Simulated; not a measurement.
# NaAs+ (doublet): correlated methods under varied settings at distance As1–Na2 = 3.472 Å, part 2 of 2

Gaussian basis; the settings change from run to run.

**9. BCCD(T)/cc-pVTZ**

in.yaml

```yaml
crystal:
  periodic: [false, false, false]
  atoms:
    - {symbol: As, position_ang: [0.000000, 0.000000, 0.000000]}
    - {symbol: Na, position_ang: [0.000000, 0.000000, 3.472000]}
basis:
  gaussian: {orbitals: cc-pVTZ}
total_charge: 1
magnetization: {spin_polarized: true, initial_magnetization: 1}
hamiltonian: {xc: {name: B3LYP}}
correlation: {method: bccd_t, electrons: outside_noble_gas, diis_vectors: 12}
```

The run is started by

```bash
dft run in.yaml --threads 1 --pin off --events-out ev --progress --plain --max-ram 2393MiB
```

What it wrote:

```text
Functional definition: B3LYP
  name "B3LYP"
  cite "Stephens, Devlin, Chabalowski & Frisch, J. Phys. Chem. 98, 11623 (1994) doi:10.1021/j100096a001"
  cite "Becke, Phys. Rev. A 38, 3098 (1988) doi:10.1103/PhysRevA.38.3098"
  cite "Lee, Yang & Parr, Phys. Rev. B 37, 785 (1988) doi:10.1103/PhysRevB.37.785"
  cite "Vosko, Wilk & Nusair, Can. J. Phys. 58, 1200 (1980) doi:10.1139/p80-159"
  parameter a0 = 0.2
  parameter ax = 0.72
  parameter ac = 0.81
  exchange = (1 - a0 - ax)*slater_x + ax*b88_x + a0*exact_x
  correlation = (1 - ac)*vwn_rpa_c + ac*lyp_c
477 factors; integrals over basis functions are off by at most 1.5e-3 eV
mean field evaluation 1: about -65250.4725 eV, gradient 1.3e1 eV
mean field evaluation 2: about -65250.4722 eV, gradient 1.3e1 eV
mean field evaluation 4: about -65251.8641 eV, gradient 9.3e-1 eV
mean field evaluation 8: about -65251.8661 eV, gradient 7.7e-3 eV
mean field evaluation 16: about -65251.8661 eV, gradient 1.1e-5 eV
mean field evaluation 32: about -65251.8639 eV, gradient 1.4e-1 eV
mean field evaluation 64: about -65251.8661 eV, gradient 2.2e-6 eV
mean field evaluation 96: about -65252.4177 eV, gradient 1.6e-1 eV
mean field evaluation 128: about -65252.4255 eV, gradient 6.3e-2 eV
mean field evaluation 160: about -65252.3839 eV, gradient 5.8e-2 eV
mean field -65252.42560959 eV, -2397.9824114696 hartree, gradient 2.3e-6 eV, S^2 1.690961; 15 other end points of the search recorded, 0 dependent functions left out
19 core orbitals not correlated: weight in the atoms' cores, before any rotation towards them, 1.000 or more for the frozen orbitals, at most 0.000 for the correlated occupied ones
reference -65195.10159552 eV, -2395.8757928083 hartree; 3, 2 occupied and 55, 56 virtual orbitals, 477 factors
second order -1.86393850 eV of doubles, -0.15244234 eV of singles
cycle   1  -2.36199668 eV  change   -3.5e-1 eV  update   5.3e-2
cycle   2  -2.50179088 eV  change   -1.4e-1 eV  update   3.0e-2
cycle   3  -2.53832831 eV  change   -3.7e-2 eV  update   2.2e-2
cycle   4  -2.57979318 eV  change   -4.1e-2 eV  update   1.9e-2
cycle   5  -2.65258576 eV  change   -7.3e-2 eV  update   1.5e-2
cycle   6  -2.66254652 eV  change   -1.0e-2 eV  update   5.7e-3
cycle   7  -2.66550706 eV  change   -3.0e-3 eV  update   3.5e-3
cycle   8  -2.67084709 eV  change   -5.3e-3 eV  update   2.5e-3
cycle   9  -2.66887498 eV  change    2.0e-3 eV  update   1.2e-3
cycle  10  -2.66840598 eV  change    4.7e-4 eV  update   7.8e-4
cycle  11  -2.66895627 eV  change   -5.5e-4 eV  update   5.4e-4
cycle  12  -2.66867679 eV  change    2.8e-4 eV  update   4.9e-4
cycle  13  -2.66857951 eV  change    9.7e-5 eV  update   4.6e-4
cycle  14  -2.66884101 eV  change   -2.6e-4 eV  update   4.2e-4
cycle  15  -2.66876188 eV  change    7.9e-5 eV  update   4.1e-4
cycle  16  -2.66877555 eV  change   -1.4e-5 eV  update   4.0e-4
cycle  17  -2.66892340 eV  change   -1.5e-4 eV  update   3.9e-4
cycle  18  -2.66928067 eV  change   -3.6e-4 eV  update   3.6e-4
cycle  19  -2.66936344 eV  change   -8.3e-5 eV  update   3.0e-4
cycle  20  -2.66994983 eV  change   -5.9e-4 eV  update   2.4e-4
cycle  21  -2.66911552 eV  change    8.3e-4 eV  update   2.2e-4
cycle  22  -2.67028762 eV  change   -1.2e-3 eV  update   1.2e-4
cycle  23  -2.66931119 eV  change    9.8e-4 eV  update   2.4e-4
cycle  24  -2.66886305 eV  change    4.5e-4 eV  update   1.0e-4
cycle  25  -2.66859158 eV  change    2.7e-4 eV  update   4.1e-5
cycle  26  -2.66853924 eV  change    5.2e-5 eV  update   5.7e-6
cycle  27  -2.66854597 eV  change   -6.7e-6 eV  update   1.9e-6
cycle  28  -2.66854796 eV  change   -2.0e-6 eV  update   6.8e-7
perturbative correction -0.24928874 eV, -0.0091611921 hartree
WARN: the results are in doubt because among natural orbitals full CI differs from the method by +1.060 eV
Total energy: -65198.01943221 eV, -2395.9830213291 hartree
In doubt: among natural orbitals full CI differs from the method by +1.060 eV
```

Wall time 92 s (1 thread of Arm Neoverse N1, shared host).

From the report: ⟨S²⟩ of the determinant 1.691 (pure doublet: 0.75); correlation -2.9178 eV; largest double amplitude 0.17. The determinant is far from a pure spin state, so its energy mixes those of several spin states (harmless only where they are near-degenerate, as at dissociation). Mind the lines of doubt at the end of the log.

**10. CISDT/def2-mTZVP**

in.yaml

```yaml
crystal:
  periodic: [false, false, false]
  atoms:
    - {symbol: As, position_ang: [0.000000, 0.000000, 0.000000]}
    - {symbol: Na, position_ang: [0.000000, 0.000000, 3.472000]}
basis:
  gaussian: {orbitals: def2-mTZVP}
total_charge: 1
magnetization: {spin_polarized: false, initial_magnetization: 1}
correlation: {active_space: {ras: {orbitals: [2, 1, 28], electrons: 5, max_holes: 3, max_particles: 3}, fixed_orbitals: true}}
output: {forces: true}
```

Same command.

What it wrote:

```text
Functional definition: HF
  name "HF"
  cite "Fock, Z. Phys. 61, 126 (1930) doi:10.1007/BF01340294"
  parent pbe
  exchange = exact_x
  correlation = 0
533 factors; integrals over basis functions are off by at most 8.9e-5 eV
mean field evaluation 1: about -65192.7415 eV, gradient 1.2e1 eV
mean field evaluation 2: about -65192.7421 eV, gradient 1.2e1 eV
mean field evaluation 4: about -65193.0104 eV, gradient 5.3e-1 eV
mean field evaluation 8: about -65193.0126 eV, gradient 3.5e-2 eV
mean field evaluation 16: about -65192.4237 eV, gradient 3.8e0 eV
mean field evaluation 32: about -65192.4864 eV, gradient 2.0e-6 eV
mean field evaluation 64: about -65192.1196 eV, gradient 8.0e-1 eV
mean field evaluation 96: about -65192.7398 eV, gradient 2.1e0 eV
mean field evaluation 128: about -65191.7571 eV, gradient 1.3e1 eV
mean field -65193.01262822 eV, -2395.7990246760 hartree, gradient 4.6e-6 eV, S^2 0.750000; 15 other end points of the search recorded, 0 dependent functions left out
reference -65193.01262822 eV, -2395.7990246760 hartree; 22, 21 occupied and 28, 29 virtual orbitals, 533 factors
state -65195.39895401 eV, -2395.8867205314 hartree
the calculation of the forces begins
Total energy: -65195.39895401 eV, -2395.8867205314 hartree
Atom 0 at     0.000000     0.000000     0.000000 Å, force    -0.000000    -0.000000     0.229327 eV/Å
Atom 1 at     0.000000     0.000000     3.472000 Å, force     0.000000     0.000000    -0.229327 eV/Å
Dipole moment:     0.000000    -0.000000     2.142908 e Å
```

Run time: 9.5 s. Hardware: 1 thread of Arm Neoverse N1, shared host.

From the report: 35,967 determinants.

**11. All runs side by side**

 † marks a result that the program doubts.

```csv
level,correlated,functions,energy (eV),time
MP2 on ROHF/6-31G (beside a point charge),outside noble gas,42,-65187.0400,1.5 s
CCSD(T) on ROHF/6-31G*,outside noble gas,54,-65187.2821,21 s
CCSD on ROHF/def2-TZVP,outside noble gas,80,-65196.0251,12 s
"NEVPT2(9,5)/STO-3G †",valence,27,-64463.8199,2.1 s
CISD/cc-pVTZ,outside noble gas,77,-65197.2492,4.7 s
MP2 on ROHF/STO-3G (relativity set),outside noble gas,27,-64987.6451,0.48 s
CCSD(T) on ROHF/6-31G*,outside noble gas,54,-65187.2821,23 s
BCCD(T)/cc-pVTZ (on B3LYP orbitals) †,outside noble gas,77,-65198.0194,92 s
CISDT/def2-mTZVP,outside noble gas,50,-65195.3990,9.5 s
```

**12. Summary of results**

The summary covers parts 1 to 2.

```
quantity                                        value
    runs                                            9
quickest  MP2 on ROHF/STO-3G (relativity set), 0.48 s
 slowest  BCCD(T)/cc-pVTZ (on B3LYP orbitals) †, 92 s
```

What this shows: Total energies in different bases, with other cores or another treatment of relativity can't be set against each other. BCCD(T)/cc-pVTZ (on B3LYP orbitals) † took 192 times as long as MP2 on ROHF/STO-3G (relativity set); the jobs differ in more than the method.
